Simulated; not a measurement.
# BaHfO3: the cost of one run

Method: DFT PBE, scalar-relativistic, plane waves, PAW.

### Step 1. The starting structure

It takes space group Pm-3m (No. 221, cubic). The conventional cell has a = 4.176 Å, b = 4.176 Å, c = 4.176 Å, α = 90.00°, β = 90.00°, γ = 90.00°. Ba (site symmetry m-3m) is surrounded by 12 O at 2.95 Å. Around Sn (site symmetry m-3m) lie 6 O at 2.09 Å. O (site symmetry 4/mmm) is surrounded by 2 Sn at 2.09 Å and 4 Ba at 2.95 Å.

Structure file:

```
CELL_PARAMETERS angstrom
4.17582 0.00000 0.00000
0.00000 4.17582 0.00000
0.00000 0.00000 4.17582
ATOMIC_POSITIONS crystal
Ba 0.50000 0.50000 0.50000
Sn 0.00000 0.00000 0.00000
O 0.50000 0.00000 0.00000
O 0.00000 0.50000 0.00000
O 0.00000 0.00000 0.50000
```

This cell was relaxed beforehand with the same method: volume 14.56 Å³/atom, gap on the mesh 0.48 eV.

### Step 2. The substitution Sn → Hf

The start of BaHfO3: fractional positions of relaxed BaSnO3, cell scaled by 1.042 to suit the new radii.

### Step 3. A first look at the start (BaHfO3)

input.yaml

```yaml
crystal:
  lattice:
    - [4.3525317676, 0.0, 0.0]
    - [0.0, 4.3525317676, 0.0]
    - [0.0, 0.0, 4.3525317676]
  atoms:
    - { symbol: Ba, position: [0.5, 0.5, 0.5] }
    - { symbol: Hf, position: [0.0, 0.0, 0.0] }
    - { symbol: O, position: [0.5, 0.0, 0.0] }
    - { symbol: O, position: [0.0, 0.5, 0.0] }
    - { symbol: O, position: [0.0, 0.0, 0.5] }
basis:
  ecutwfc: 420
kpoints:
  mp_grid: { grid: [4, 4, 4] }
hamiltonian:
  xc: pbe
scf:
  occupations: { method: gaussian, width: 0.1 }
output:
  forces: true
  stress: true
  eigenvalues: true
```

Launch:

```bash
> dft run input.yaml --threads 1 --pin off --max-ram 2560MiB --backend cpu --events-out ev --progress --plain --runs-dir out
```

What time and memory should one allow on 1 thread of Intel Xeon Platinum 8488C (Sapphire Rapids), shared host?

About 1.4 s, with a peak of 0.38 GiB.
